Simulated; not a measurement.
# C2H6SSi: a spread of methods and bases, part 2 of 2

Gaussian basis; the settings change from run to run.

## (9) CAM-B3LYP/6-31G*

Set apart from the defaults: charge -1, multiplicity 2, atoms shaken by 0.03 Å, the search for lower states set to off.

Contents of in.yaml:

```yaml
crystal:
  periodic: [false, false, false]
  atoms:
    - {symbol: S, position_ang: [-1.719079, 0.460619, -1.240911]}
    - {symbol: C, position_ang: [-0.062250, 0.582779, -0.440975]}
    - {symbol: C, position_ang: [0.803833, -0.680780, -0.533927]}
    - {symbol: Si, position_ang: [0.271340, -0.238160, 1.142166]}
    - {symbol: H, position_ang: [-2.470744, 1.047579, -0.286368]}
    - {symbol: H, position_ang: [0.452492, 1.552684, -0.674983]}
    - {symbol: H, position_ang: [1.778008, -0.530101, -0.887364]}
    - {symbol: H, position_ang: [0.291792, -1.537925, -1.019806]}
    - {symbol: H, position_ang: [-0.814538, -1.066349, 1.816179]}
    - {symbol: H, position_ang: [1.313787, 0.343994, 2.108638]}
basis:
  gaussian: {orbitals: "6-31G*"}
total_charge: -1
magnetization: {spin_polarized: true, initial_magnetization: 1}
hamiltonian: {xc: {name: CAM-B3LYP}}
scf: {lower_state_search: off}
output: {forces: true}
```

Run with:

```console
$ dft run in.yaml --threads 2 --pin off --events-out ev --progress --plain --max-ram 4352MiB
```

The program printed:

```text
Functional definition: CAM-B3LYP
  name "CAM-B3LYP"
  cite "Yanai, Tew & Handy, Chem. Phys. Lett. 393, 51 (2004) doi:10.1016/j.cplett.2004.06.011"
  cite "Iikura, Tsuneda, Yanai & Hirao, J. Chem. Phys. 115, 3540 (2001) doi:10.1063/1.1383587"
  cite "Becke, Phys. Rev. A 38, 3098 (1988) doi:10.1103/PhysRevA.38.3098"
  cite "Lee, Yang & Parr, Phys. Rev. B 37, 785 (1988) doi:10.1103/PhysRevB.37.785"
  cite "Vosko, Wilk & Nusair, Can. J. Phys. 58, 1200 (1980) doi:10.1139/p80-159"
  parameter alpha = 0.19
  parameter beta = 0.46
  parameter omega = 0.33/bohr
  parameter ac = 0.81
  # Exact exchange under (alpha + beta erf(omega r))/r, Becke's under what is left of 1/r.
  exchange = (1 - alpha - beta)*b88_x + beta*b88_x_sr(omega) + alpha*exact_x + beta*exact_x_lr(omega)
  correlation = (1 - ac)*vwn5_c + ac*lyp_c
these checks for a lower state are left out or cut short: stability, starts, cluster_reference, orbital_swaps, neighbouring_geometries, increment
813 factors; integrals over basis functions are off by at most 7.9e-4 eV
292 factors; integrals over basis functions are off by at most 5.5e-6 eV
mean field evaluation 1: about -20877.9491 eV, gradient 1.4e1 eV
mean field evaluation 2: about -20878.3503 eV, gradient 1.2e1 eV
mean field evaluation 4: about -20879.0145 eV, gradient 5.5e-1 eV
mean field evaluation 8: about -20879.2148 eV, gradient 1.2e-1 eV
mean field evaluation 16: about -20879.2155 eV, gradient 6.3e-3 eV
mean field -20879.21552132 eV, -767.2970179679 hartree, gradient 6.5e-6 eV, S^2 0.756519; 0 other end points of the search recorded, 0 dependent functions left out
the calculation of the forces begins
reference -20879.21564338 eV, -767.2970224535 hartree; 25, 24 occupied and 55, 56 virtual orbitals, 813 factors
Total energy: -20879.21564338 eV, -767.2970224535 hartree
Atom 0 at    -1.719079     0.460619    -1.240911 Å, force    -0.250328    -0.188774    -1.424708 eV/Å
Atom 1 at    -0.062250     0.582779    -0.440975 Å, force    -0.657247     1.546879    -1.524957 eV/Å
Atom 2 at     0.803833    -0.680780    -0.533927 Å, force    -1.014382    -0.888440    -0.682353 eV/Å
Atom 3 at     0.271340    -0.238160     1.142166 Å, force    -0.191661     0.154391     3.755660 eV/Å
Atom 4 at    -2.470744     1.047579    -0.286368 Å, force     0.148094     0.132544     0.782325 eV/Å
Atom 5 at     0.452492     1.552684    -0.674983 Å, force    -0.342110    -0.881130     0.151084 eV/Å
Atom 6 at     1.778008    -0.530101    -0.887364 Å, force     1.627838     0.048742    -0.734094 eV/Å
Atom 7 at     0.291792    -1.537925    -1.019806 Å, force     0.382607     0.491414     0.281194 eV/Å
Atom 8 at    -0.814538    -1.066349     1.816179 Å, force     0.532989     0.353684    -0.288758 eV/Å
Atom 9 at     1.313787     0.343994     2.108638 Å, force    -0.235800    -0.769310    -0.315393 eV/Å
Dipole moment:     0.063958     0.071635    -0.379675 e Å
Checks for a lower state left out: stability, starts, cluster_reference, orbital_swaps, neighbouring_geometries, increment
```

Wall time 1.6 s (2 threads of AMD EPYC 9R45, shared host).

Largest force 3.764 eV/Å, ⟨S²⟩ 0.757.

## (10) LC-wPBE/cc-pVTZ

Set apart from the defaults: multiplicity 3, restricted open-shell orbitals, the search for lower states set to light.

Contents of in.yaml:

```yaml
crystal:
  periodic: [false, false, false]
  atoms:
    - {symbol: S, position_ang: [-1.675721, 0.435790, -1.210555]}
    - {symbol: C, position_ang: [-0.074981, 0.586433, -0.434850]}
    - {symbol: C, position_ang: [0.810581, -0.674647, -0.555589]}
    - {symbol: Si, position_ang: [0.300200, -0.267541, 1.169301]}
    - {symbol: H, position_ang: [-2.408908, 1.075953, -0.285566]}
    - {symbol: H, position_ang: [0.439894, 1.515403, -0.662450]}
    - {symbol: H, position_ang: [1.833387, -0.503171, -0.874532]}
    - {symbol: H, position_ang: [0.348660, -1.526571, -1.044045]}
    - {symbol: H, position_ang: [-0.776565, -1.039388, 1.818385]}
    - {symbol: H, position_ang: [1.286552, 0.346641, 2.082903]}
basis:
  gaussian: {orbitals: cc-pVTZ}
magnetization: {spin_polarized: false, initial_magnetization: 2}
hamiltonian: {xc: {name: LC-wPBE}}
scf: {lower_state_search: light}
```

Launched as before.

The program printed:

```text
Functional definition: LC-wPBE
  name "LC-wPBE"
  cite "Vydrov & Scuseria, J. Chem. Phys. 125, 234109 (2006) doi:10.1063/1.2409292"
  cite "Heyd & Scuseria, J. Chem. Phys. 120, 7274 (2004) doi:10.1063/1.1668634"
  cite "Ernzerhof & Perdew, J. Chem. Phys. 109, 3313 (1998) doi:10.1063/1.476928"
  cite "Perdew, Burke & Ernzerhof, Phys. Rev. Lett. 77, 3865 (1996) doi:10.1103/PhysRevLett.77.3865"
  parent pbe
  parameter omega = 0.4/bohr
  exchange = pbe_x_sr(omega) + exact_x_lr(omega)
  correlation = pbe_c
1231 factors; their error is unknown
403 factors; integrals over basis functions are off by at most 2.6e-5 eV
mean field evaluation 1: about -20869.4840 eV, gradient 3.6e1 eV
mean field evaluation 2: about -20868.8018 eV, gradient 3.8e1 eV
mean field evaluation 4: about -20872.8731 eV, gradient 3.1e0 eV
mean field evaluation 8: about -20872.9614 eV, gradient 6.2e-1 eV
mean field evaluation 16: about -20873.0816 eV, gradient 2.8e-1 eV
mean field evaluation 32: about -20872.9469 eV, gradient 2.3e0 eV
mean field -20873.08179825 eV, -767.0716078027 hartree, gradient 2.6e-5 eV, S^2 2.000000; 4 other end points of the search recorded, 0 dependent functions left out
reference -20873.08179826 eV, -767.0716078030 hartree; 25, 23 occupied and 187, 189 virtual orbitals, 1231 factors
Total energy: -20873.08179826 eV, -767.0716078030 hartree
```

It took 5.5 s on 2 threads of AMD EPYC 9R45, shared host; peak memory 0.46 GiB.

## (11) The runs in one table

```tsv
level	charge	multiplicity	geometry	functions	energy (eV)	time
BHLYP/6-31G*	0	1	shaken	80	-20875.446	0.65 s
PBE0/cc-pVTZ	0	1	relaxed, point charge	212	-20875.328	11 s
B2PLYP/6-31G*	0	1	shaken	80	-20871.817	1.1 s
RPBE/def2-SVPD	0	1	scaled	139	-20875.502	3 s
PBE0/aug-pcseg-2	0	1	relaxed	330	-20875.599	7 s
PBE0-DH/6-31++G**	0	1	relaxed	120	-20871.681	4.7 s
SVWN5/def2-TZVP	0	1	relaxed	172	-20795.935	0.8 s
CAM-B3LYP/6-31G*	-1	2	shaken	80	-20879.216	1.6 s
LC-wPBE/cc-pVTZ	0	3	relaxed	212	-20873.082	5.5 s
```

## (12) Summary of results

What follows sums up all 2 parts.

```
                                         quantity                 value
                                             runs                     9
                                         quickest  BHLYP/6-31G*, 0.65 s
                                          slowest    PBE0/cc-pVTZ, 11 s
spread of total energies, same state and geometry               79.7 eV
                  dipole, same state and geometry        1.45 to 1.71 D
```

What this shows: Run time spans a factor of 16, from BHLYP/6-31G* to PBE0/cc-pVTZ. The jobs differ in tasks and options as well as level. The totals spread over 80 eV; they can't be compared across methods or bases. At the PBE0-D4/def2-TZVP geometry and in the same state, runs without warnings or point charges leave forces up to 0.66 eV/Å (SVWN5/def2-TZVP).
